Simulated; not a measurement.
**NaVF3: magnetic states**

This session on NaVF3 sets out to find which magnetic order is lowest.

Program: an electronic-structure code. Level of theory: DFT PBE, scalar-relativistic, plane waves, PAW for the base; runs at other levels say so in their headings and inputs. These are calculated values, not measurements.

### Step 1. The starting structure

The structure is cubic, space group Pm-3m (No. 221). Conventional cell: a = 4.168 Å, b = 4.168 Å, c = 4.168 Å, α = 90.00°, β = 90.00°, γ = 90.00°. Na (site symmetry m-3m) is surrounded by 12 F at 2.95 Å. V (site symmetry m-3m) has 6 F at 2.08 Å as nearest neighbours. Around F (site symmetry 4/mmm) lie 2 V at 2.08 Å and 4 Na at 2.95 Å.

Structure file:

```cif
data_structure
_symmetry_space_group_name_H-M 'Pm-3m'
_symmetry_Int_Tables_number 221
_cell_length_a 4.1678
_cell_length_b 4.1678
_cell_length_c 4.1678
_cell_angle_alpha 90.000
_cell_angle_beta 90.000
_cell_angle_gamma 90.000
_cell_volume 72.40
loop_
_atom_site_label
_atom_site_type_symbol
_atom_site_symmetry_multiplicity
_atom_site_Wyckoff_symbol
_atom_site_fract_x
_atom_site_fract_y
_atom_site_fract_z
_atom_site_occupancy
Na1 Na 1 a 0.00000 0.00000 0.00000 1
V1 V 1 b 0.50000 0.50000 0.50000 1
F1 F 3 c 0.00000 0.50000 0.50000 1
```

The structure comes from the Materials Project (structure only); it is used as listed.

### Step 2. The base input

Input file input.yaml:

```yaml
crystal:
  lattice:
    - [4.167837, 0.0, 0.0]
    - [0.0, 4.167837, 0.0]
    - [0.0, 0.0, 4.167837]
  atoms:
    - { symbol: Na, position: [0.0, 0.0, 0.0] }
    - { symbol: V, position: [0.5, 0.5, 0.5], spin: 2.44 }
    - { symbol: F, position: [0.0, 0.5, 0.5] }
    - { symbol: F, position: [0.5, 0.0, 0.5] }
    - { symbol: F, position: [0.5, 0.5, 0.0] }
basis:
  ecutwfc: 420
kpoints:
  mp_grid: { grid: [8, 8, 8] }
hamiltonian:
  xc: pbe
scf:
  occupations: { method: gaussian, width: 0.1 }
output:
  forces: true
  stress: true
  eigenvalues: true
  populations: true
magnetization:
  spin_polarized: true
```

It was run beforehand and gave: -1365.6099 eV/atom at zero smearing, pressure -2.44 GPa, largest force 0.000 eV/Å, no gap on the mesh, site moments V +2.21 μB, in 12 SCF cycles and 11 s.

### Step 3. Start: no spin polarisation, with r2SCAN

Input file input.yaml:

```yaml
crystal:
  lattice:
    - [4.167837, 0.0, 0.0]
    - [0.0, 4.167837, 0.0]
    - [0.0, 0.0, 4.167837]
  atoms:
    - { symbol: Na, position: [0.0, 0.0, 0.0] }
    - { symbol: V, position: [0.5, 0.5, 0.5] }
    - { symbol: F, position: [0.0, 0.5, 0.5] }
    - { symbol: F, position: [0.5, 0.0, 0.5] }
    - { symbol: F, position: [0.5, 0.5, 0.0] }
basis:
  ecutwfc: 500
kpoints:
  mp_grid: { grid: [8, 8, 8] }
hamiltonian:
  xc: r2scan
scf:
  occupations: { method: gaussian, width: 0.1 }
  lower_state_search: "off"
output:
  forces: true
  stress: true
  eigenvalues: true
```

Command:

```
dft run input.yaml --threads 1 --pin off --max-ram 2560MiB --backend cpu --events-out ev --progress --plain --runs-dir out
```

Standard output, cut to the lines that bear on the results:

```text
Warning: RAYON_NUM_THREADS=1 ignored (pool sized by the plan → 1); use --threads N
[...]
Pseudopotentials: kind: paw
Pseudopotential: Na, paw, valence charge 9, recommended cutoff 500 eV (meta_gga), Na.paw
Pseudopotential: V, paw, valence charge 13, recommended cutoff 500 eV (meta_gga), V.paw
Pseudopotential: F, paw, valence charge 7, recommended cutoff 500 eV (meta_gga), F.paw
Functional definition: r2SCAN
[...]
Crystal: 5 atoms, lattice volume = 72.399 Å³
Basis set: ecut = 500 eV, 1839 PW (Γ), exchange–correlation on 128×128×128 points (64 copies of the dense FFT grid, shifted against one another)
Bands: 27, of which v1, the nominal top of the filled ones, is band 22 counted from 1 (21 counted from 0)
Symmetry: 48 space group operations
Space group: Pm-3m (ITA 221), of the structure as read, at distance tolerance 4.2e-5 Å
k-points: 35 of 512
[...]
SCF iter   1: F=-6838.231494 eV  HF=-6838.160319 eV  |F-HF|=7.12e-2  |Δ(HF+E_count)|=         —  Δρ=1.14e-2  dr2=7.44e-2  dr2_τ=1.26e-1  ethr=1.77e-3  ⟨swp⟩=4.6  Hψ=3405  notcnv=0
[...]
SCF iter   8: F=-6838.275694 eV  HF=-6838.275694 eV  |F-HF|=1.06e-10  |Δ(HF+E_count)|=  9.90e-10  Δρ=1.72e-6  dr2=1.06e-9  dr2_τ=1.99e-10  ethr=2.33e-10  ⟨swp⟩=4.6  Hψ=3373  notcnv=0
[...]
SCF converged after 8 iterations
Free energy (F): -6838.275694 eV
[...]
E sigma→0 (E₀):  -6838.249523 eV
Entropy (-TS):   -0.052341 eV (-10.468 meV/atom)
Fermi energy:    7.642356 eV
[...]
--- Forces (eV/Å), atoms counted from 1 ---
  atom   1  Na    -0.00000000     0.00000000    -0.00000000
  atom   2  V     -0.00000000    -0.00000000     0.00000000
  atom   3  F      0.00000000    -0.00000000    -0.00000000
  atom   4  F      0.00000000    -0.00000000    -0.00000000
  atom   5  F      0.00000000    -0.00000000     0.00000000
[...]
--- Stress (GPa, compression-positive) ---
       -8.512511      -0.000000       0.000000
        0.000000      -8.512511       0.000000
        0.000000       0.000000      -8.512511
  P = ⅓ Tr σ = -8.5125 GPa (-85.125 kbar)
--- Band table (eV; the first three rows and the last of 35) ---
  k-point 0: bands = ["-59.8736", "-49.6177", "-32.6731", "-32.6731", "-32.6731", "-20.2804", "-20.0129", "-20.0129", "-20.0129", "-19.9148", "-19.9148", "-1.2059", "-1.2059", "-1.2059", "0.1311", "0.1311", "0.1311", "0.2394", "0.2394", "0.2394", "7.0985", "7.0985", "7.0985", "7.1374", [...]
[...]
```

Run time: 8.6 s. Hardware: 1 thread of Arm Neoverse V2, shared host; peak memory 0.51 GiB.

Result: -1367.6499 eV/atom at zero smearing, pressure -8.51 GPa and no gap on the mesh.

### Step 4. Start: ferromagnetic, with r2SCAN

input.yaml, as its differences from that of step 3:

```diff
@@ -7,3 +7,3 @@
     - { symbol: Na, position: [0.0, 0.0, 0.0] }
-    - { symbol: V, position: [0.5, 0.5, 0.5] }
+    - { symbol: V, position: [0.5, 0.5, 0.5], spin: 2.0 }
     - { symbol: F, position: [0.0, 0.5, 0.5] }
@@ -24 +24,4 @@
   eigenvalues: true
+  populations: true
+magnetization:
+  spin_polarized: true
```

Command:

```
dft run input.yaml --threads 1 --pin off --max-ram 2560MiB --backend cpu --events-out ev --progress --plain --runs-dir out
```

Standard output:

```text
Warning: RAYON_NUM_THREADS=1 ignored (pool sized by the plan → 1); use --threads N
Engine: dft, aarch64-unknown-linux-gnu
[... 5 set-up lines as earlier in the session ...]
  parameter k0 = 0.174
  parameter k1 = 0.065
  parameter a1 = 4.9479
  exchange = r2scan_x(k0 = k0, k1 = k1, a1 = a1)
  correlation = r2scan_c
Crystal: 5 atoms, lattice volume = 72.399 Å³
Basis set: ecut = 500 eV, 1839 PW (Γ), exchange–correlation on 128×128×128 points (64 copies of the dense FFT grid, shifted against one another)
Bands: 28, of which v1, the nominal top of the filled ones, is band 22 counted from 1 (21 counted from 0)
[... 2 set-up lines as earlier in the session ...]
Magnetic group: BNS 221.92 (UNI 1594), of the structure as read, at distance tolerance 4.2e-5 Å
k-points: 35 of 512
Non-local potential: Na, projectors of the file, l = 0: 3, l = 1: 2, l = 2: 1
Non-local potential: V, projectors of the file, l = 0: 3, l = 1: 2, l = 2: 3, l = 3: 1
Non-local potential: F, projectors of the file, l = 0: 2, l = 1: 2, l = 2: 1
PAW form: soft (Blöchl's): semilocal exchange-correlation on the pseudo side does not see the compensation charge
PAW frozen core: Na, regenerated for the run's functional (the file was generated under x = pbe(κ = 0.804, μ = 0.2195149727645171), c = pbe(β = 0.06672455060314922))
PAW frozen core: V, regenerated for the run's functional (the file was generated under x = pbe(κ = 0.804, μ = 0.2195149727645171), c = pbe(β = 0.06672455060314922))
PAW frozen core: F, regenerated for the run's functional (the file was generated under x = pbe(κ = 0.804, μ = 0.2195149727645171), c = pbe(β = 0.06672455060314922))
PAW one-centre angular grid: Na, 302 points (default); XC on 339 of its mesh's 2595 points in the sphere
PAW one-centre angular grid: V, 590 points (default); XC on 160 Gauss nodes
PAW one-centre angular grid: F, 302 points (default); XC on 160 Gauss nodes
Initial density: superposition of atomic densities (chi_scale 0.1, normalization cell, long waves kept (reshape's long-wave potential 0.02 eV rms))
Starting moments: Σ|m| = 2 μB on 1 of 5 sites
Initial wavefunctions: pseudopotential atomic-orbital guess
Functional: x = r2scan, c = r2scan; τ floored in thin density (d = 2e-4 eV/Å³)
SCF iter   1: F=-6790.992241 eV  HF=-6848.623663 eV  |F-HF|=5.76e1  |Δ(HF+E_count)|=         —  Δρ=1.76e-1 (↑1.76e-1 ↓1.21e-1)  dr2=6.26e1  dr2_τ=3.96e-1  dr2_m=1.14e0  M=3.000 μB ∫|m|=3.175 μB  β_m=1.00  ethr=3.10e-3  ⟨swp⟩=5.2  Hψ=7461  notcnv=0
preconditioner: auto → Kerker (q_TF=auto, 2.501 Å⁻¹)  [metal: Δε(μ)=0.013 eV  Ē_g=11.161 eV  σ=0.100 eV  W_gap=0.07  n_scr=18 (ndim 8)  ℏωp=22.7 eV  f_vac=0.015  D(μ)=6.53/eV (n_scr^D=80)]
spin=Collinear: Kerker preconditioning applied to the charge; magnetization (m = ρ↑ − ρ↓) channel mixes plain (no charge-response kernel on spin).
SCF iter   2: F=-6839.503284 eV  HF=-6840.276539 eV  |F-HF|=7.73e-1  |Δ(HF+E_count)|=    8.35e0  Δρ=4.92e-2 (↑4.92e-2 ↓2.78e-2)  dr2=3.31e0  dr2_τ=1.76e-1  dr2_m=2.42e-1  M=3.000 μB ∫|m|=3.076 μB  β_m=1.00  ethr=3.10e-3  ⟨swp⟩=3.7  Hψ=5169  notcnv=0  defer=81  κ⁻¹=1.0e0(r=1)
preconditioner: auto → Resta (q_TF=auto, 2.501 Å⁻¹)  ε∞=5.7  [insulator: Δε(μ)=0.263 eV  Ē_g=9.271 eV  σ=0.100 eV  W_gap=0.94  n_scr=18 (ndim 8)  ℏωp=20.0 eV  f_vac=0.019  D(μ)=0.10/eV (n_scr^D=0)  ε∞_Penn≈5.7]
spin=Collinear: Resta preconditioning applied to the charge; magnetization (m = ρ↑ − ρ↓) channel mixes plain (no charge-response kernel on spin).
SCF iter   3: F=-6840.340384 eV  HF=-6840.447268 eV  |F-HF|=1.07e-1  |Δ(HF+E_count)|=   1.71e-1  Δρ=2.72e-2 (↑2.72e-2 ↓2.00e-2)  dr2=1.46e0  dr2_τ=1.43e-2  dr2_m=2.41e-2  M=3.000 μB ∫|m|=3.055 μB  β_m=1.00  ethr=3.10e-3  ⟨swp⟩=2.7  Hψ=3987  notcnv=0  defer=87  κ⁻¹=4.0e-3(r=2)
SCF iter   4: F=-6840.770724 eV  HF=-6840.509394 eV  |F-HF|=2.61e-1  |Δ(HF+E_count)|=   6.21e-2  Δρ=1.12e-2 (↑1.12e-2 ↓7.08e-3)  dr2=1.15e-1  dr2_τ=3.51e-3  dr2_m=8.27e-3  M=3.000 μB ∫|m|=3.040 μB  β_m=1.20  ethr=3.10e-3  ⟨swp⟩=3.0  Hψ=4694  notcnv=0  defer=93
Mixer restart at iter 4: flushing history
spin-set hold released at iteration 4 (site moments contracting): the magnetisation degrees of freedom join the quasi-Newton model from the next iteration; the mixer history was flushed
SCF iter   5: F=-6840.783003 eV  HF=-6840.666689 eV  |F-HF|=1.16e-1  |Δ(HF+E_count)|=   1.57e-1  Δρ=6.22e-3 (↑5.95e-3 ↓6.22e-3)  dr2=6.60e-2  dr2_τ=1.48e-3  dr2_m=1.31e-4  M=3.000 μB ∫|m|=3.043 μB  β_m=1.20  ethr=2.68e-4  ⟨swp⟩=2.0  Hψ=3775  notcnv=0  defer=91  κ⁻¹=1.0e0(r=1)
SCF iter   6: F=-6840.789563 eV  HF=-6840.764535 eV  |F-HF|=2.50e-2  |Δ(HF+E_count)|=   9.78e-2  Δρ=2.74e-3 (↑2.68e-3 ↓2.74e-3)  dr2=2.13e-2  dr2_τ=2.81e-4  dr2_m=1.34e-4  M=3.000 μB ∫|m|=3.042 μB  β_m=1.20  ethr=1.53e-4  ⟨swp⟩=2.0  Hψ=3320  notcnv=0  defer=91  κ⁻¹=2.6e-1(r=2)
SCF iter   7: F=-6840.790398 eV  HF=-6840.789700 eV  |F-HF|=6.98e-4  |Δ(HF+E_count)|=   2.52e-2  Δρ=1.26e-3 (↑1.18e-3 ↓1.26e-3)  dr2=6.32e-3  dr2_τ=4.73e-5  dr2_m=4.20e-5  M=3.000 μB ∫|m|=3.040 μB  β_m=1.20  ethr=4.95e-5  ⟨swp⟩=2.0  Hψ=3976  notcnv=0  defer=91  κ⁻¹=4.7e-2(r=3)
SCF iter   8: F=-6840.791747 eV  HF=-6840.789496 eV  |F-HF|=2.25e-3  |Δ(HF+E_count)|=   2.04e-4  Δρ=6.84e-4 (↑6.84e-4 ↓5.75e-4)  dr2=8.33e-4  dr2_τ=1.61e-5  dr2_m=1.72e-5  M=3.000 μB ∫|m|=3.039 μB  β_m=1.20  ethr=1.47e-5  ⟨swp⟩=2.0  Hψ=2967  notcnv=0  defer=91  κ⁻¹=1.6e-2(r=4)
SCF iter   9: F=-6840.792074 eV  HF=-6840.790458 eV  |F-HF|=1.62e-3  |Δ(HF+E_count)|=   9.61e-4  Δρ=3.09e-4 (↑3.09e-4 ↓3.07e-4)  dr2=1.11e-4  dr2_τ=5.75e-6  dr2_m=1.29e-6  M=3.000 μB ∫|m|=3.039 μB  β_m=1.20  ethr=1.94e-6  ⟨swp⟩=2.0  Hψ=3178  notcnv=0  defer=91  κ⁻¹=2.5e-3(r=5)
SCF iter  10: F=-6840.792125 eV  HF=-6840.791696 eV  |F-HF|=4.29e-4  |Δ(HF+E_count)|=   1.24e-3  Δρ=1.80e-4 (↑1.80e-4 ↓1.65e-4)  dr2=4.37e-5  dr2_τ=1.73e-6  dr2_m=5.62e-7  M=3.000 μB ∫|m|=3.039 μB  β_m=1.20  ethr=2.59e-7  ⟨swp⟩=2.0  Hψ=3446  notcnv=0  defer=91  κ⁻¹=3.9e-4(r=6)
SCF iter  11: F=-6840.792142 eV  HF=-6840.792085 eV  |F-HF|=5.73e-5  |Δ(HF+E_count)|=   3.89e-4  Δρ=9.99e-5 (↑9.99e-5 ↓9.82e-5)  dr2=1.92e-5  dr2_τ=4.39e-7  dr2_m=7.70e-8  M=3.000 μB ∫|m|=3.039 μB  β_m=1.20  ethr=1.02e-7  ⟨swp⟩=2.3  Hψ=3141  notcnv=0  defer=91  κ⁻¹=9.8e-5(r=7)
SCF iter  12: F=-6840.792145 eV  HF=-6840.792116 eV  |F-HF|=2.94e-5  |Δ(HF+E_count)|=   3.14e-5  Δρ=3.01e-5 (↑3.01e-5 ↓2.65e-5)  dr2=1.73e-6  dr2_τ=6.44e-8  dr2_m=2.32e-8  M=3.000 μB ∫|m|=3.039 μB  β_m=1.20  ethr=4.48e-8  ⟨swp⟩=2.0  Hψ=3351  notcnv=0  defer=91  κ⁻¹=9.1e-6(r=8)
SCF iter  13: F=-6840.792146 eV  HF=-6840.792135 eV  |F-HF|=1.12e-5  |Δ(HF+E_count)|=   1.90e-5  Δρ=2.24e-5 (↑2.24e-5 ↓1.97e-5)  dr2=9.71e-7  dr2_τ=3.18e-8  dr2_m=5.29e-9  M=3.000 μB ∫|m|=3.039 μB  β_m=1.20  ethr=4.02e-9  ⟨swp⟩=2.0  Hψ=3000  notcnv=0  defer=91  κ⁻¹=5.3e-6(r=8)
SCF iter  14: F=-6840.792147 eV  HF=-6840.792146 eV  |F-HF|=2.50e-7  |Δ(HF+E_count)|=   1.14e-5  Δρ=9.87e-6 (↑9.82e-6 ↓9.87e-6)  dr2=2.21e-7  dr2_τ=3.19e-9  dr2_m=1.13e-9  M=3.000 μB ∫|m|=3.039 μB  β_m=1.20  ethr=2.26e-9  ⟨swp⟩=2.0  Hψ=3375  notcnv=0  defer=91  κ⁻¹=2.7e-6(r=8)
SCF iter  15: F=-6840.792147 eV  HF=-6840.792146 eV  |F-HF|=7.06e-7  |Δ(HF+E_count)|=   4.45e-7  Δρ=4.73e-6 (↑4.19e-6 ↓4.73e-6)  dr2=2.80e-8  dr2_τ=1.56e-9  dr2_m=1.17e-9  M=3.000 μB ∫|m|=3.039 μB  β_m=1.20  ethr=2.33e-10  ⟨swp⟩=8.0  Hψ=7747  notcnv=0  κ⁻¹=3.6e-6(r=8)
SCF iter  16: F=-6840.792147 eV  HF=-6840.792147 eV  |F-HF|=2.10e-7  |Δ(HF+E_count)|=   5.15e-7  Δρ=2.45e-6 (↑2.45e-6 ↓2.34e-6)  dr2=6.86e-9  dr2_τ=4.15e-10  dr2_m=1.29e-10  M=3.000 μB ∫|m|=3.039 μB  ethr=6.50e-11  ⟨swp⟩=4.0  Hψ=6602  notcnv=0
SCF 1 converged in 16 iterations: F = -6840.792147 eV  dr2 = 6.86e-9
this state was not tested for a lower state beside it, because the mixer in use, unlike msr1, does not test its closes by its own steps (another_mixer; see scf.mixing.algorithm and scf.lower_state_search)
SCF converged after 16 iterations
Magnetization: 3.0000 μB (23.0000 up, 20.0000 down)
Absolute magnetization: 3.0381 μB (∫|ρ↑−ρ↓|, with the PAW one-centre terms)
Spin contamination: 0.0033 ħ² per cell (⟨S²⟩ above its minimum at these occupations)
Per-site moments (μB) at R_I (Å): [(0.0010770458761607893, 1.215681144801831), (2.2756995420226795, 0.8596163812500001), (0.031849353186085595, 0.8596163812500001), (0.031849353186085755, 0.8596163812500001), (0.031849353186085706, 0.8596163812500001)]
Free energy (F): -6840.792147 eV
Harris-Foulkes:  -6840.792147 eV  (|F-HF|=2.10e-7)
Internal energy: -6840.792016 eV  (E = F + TS)
E sigma→0 (E₀):  -6840.792081 eV
Entropy (-TS):   -0.000131 eV (-0.026 meV/atom)
Fermi energy:    6.982387 eV
--- Per-component energies (eV) ---
  E_band       = -635.112936
  E_kinetic    = 1078.949546
  E_local      = -4558.337728  (includes V_loc(G=0)·N_el)
  E_nonlocal   = 298.006420
  E_hartree    = 1781.797548
  E_xc         = -399.440575
  E_vxc        = -586.403625  (∫ρ·V_xc dr)
  E_paw        = -2004.671713  (= ΣΔE_a)
  E_vpaw       = -474.666764  (= ΣTr[D̂ρ^β])
  E_aug_tail   = 0.003155  (compensation charges beyond the density's cutoff)
  E_vtau       = 43.743491  (kinetic-family band-sum trace: ∫τ·v_τ [+ j·A + Jᵃ·Aᵃ] dr)
  E_ewald      = -3036.712445
  E_core_change = -0.386223  (= ΣΔE_core)
  E_smearing   = -0.000131  (= −TS)
  E_closure    = 0.000000  (closes the sum)
  Σ components = -6840.792147   (vs F -6840.792147, Δ=0.00e0)
--- Forces (eV/Å), atoms counted from 1 ---
  atom   1  Na    -0.00000000     0.00000000    -0.00000000
  atom   2  V      0.00000000     0.00000000     0.00000000
  atom   3  F      0.00000000    -0.00000000     0.00000000
  atom   4  F      0.00000000    -0.00000000     0.00000000
  atom   5  F     -0.00000000     0.00000000     0.00000000
  max |Σ_I F_I| component: 9.67e-29 eV/Å
--- Stress (GPa, compression-positive) ---
       -4.602890       0.000000       0.000000
        0.000000      -4.602890       0.000000
        0.000000       0.000000      -4.602890
  P = ⅓ Tr σ = -4.6029 GPa (-46.029 kbar)
--- Band table (eV; the first three rows and the last of 70) ---
  k-point 0 ↑: bands = ["-60.3890", "-49.7871", "-33.2962", "-33.2962", "-33.2962", "-20.1797", "-20.1797", "-20.1797", "-20.1439", "-19.7682", "-19.7682", "-1.0823", "-1.0823", "-1.0823", "0.2287", "0.2287", "0.2287", "0.3808", "0.3808", "0.3808", "5.7856", "5.7856", "5.7856", "7.0362", "8.9136", "8.9136", "14.5911", "14.5911"]
  k-point 1 ↑: bands = ["-60.3889", "-49.7871", "-33.3005", "-33.2961", "-33.2961", "-20.2076", "-20.1796", "-20.1796", "-20.0982", "-19.7676", "-19.7609", "-1.1382", "-1.0569", "-1.0569", "0.1818", "0.1818", "0.2088", "0.2160", "0.3572", "0.3572", "5.7895", "5.8741", "5.8741", "7.2606", "8.9184", "9.0836", "13.8101", "14.7359"]
  k-point 2 ↑: bands = ["-60.3888", "-49.7871", "-33.3109", "-33.2959", "-33.2959", "-20.2373", "-20.1794", "-20.1794", "-20.0242", "-19.7662", "-19.7440", "-1.2847", "-0.9845", "-0.9845", "-0.1325", "0.0269", "0.0269", "0.1613", "0.3356", "0.3356", "5.7989", "6.0847", "6.0847", "7.8464", "8.9296", "9.4656", "12.6149", "15.1127"]
  k-point 34 ↓: bands = ["-57.2359", "-49.7871", "-30.1116", "-30.1116", "-30.1116", "-20.1834", "-20.1834", "-20.1834", "-19.6087", "-19.6087", "-19.6087", "-2.0232", "-1.0573", "-1.0573", "-1.0152", "-1.0152", "-1.0152", "0.8552", "0.8552", "0.8552", "11.0237", "11.0237", "11.0237", "11.4625", "12.0821", "12.0821", "14.3142", "14.3142"]
--- Löwdin populations: 5 sites ---
  site symbol       q [e]    m [muB]
     0     Na      8.1763     0.0008
     1      V     11.7943     2.9126
     2      F      7.6379     0.0249
     3      F      7.6379     0.0249
     4      F      7.6379     0.0249
  spilling = 0.002688 (of n_electrons = 43.000000)
```

Run time: 30 s. Hardware: 1 thread of Arm Neoverse V2, shared host; peak memory 0.57 GiB.

Read-out: -1368.1584 eV/atom at zero smearing, pressure -4.60 GPa and a gap of 0.22 eV on the mesh. Site moments in spheres: V +2.28 μB; cell moment 3.00 μB. The log warns that the state wasn't tested for a lower one.

(Part 1 of 2 ends here.)
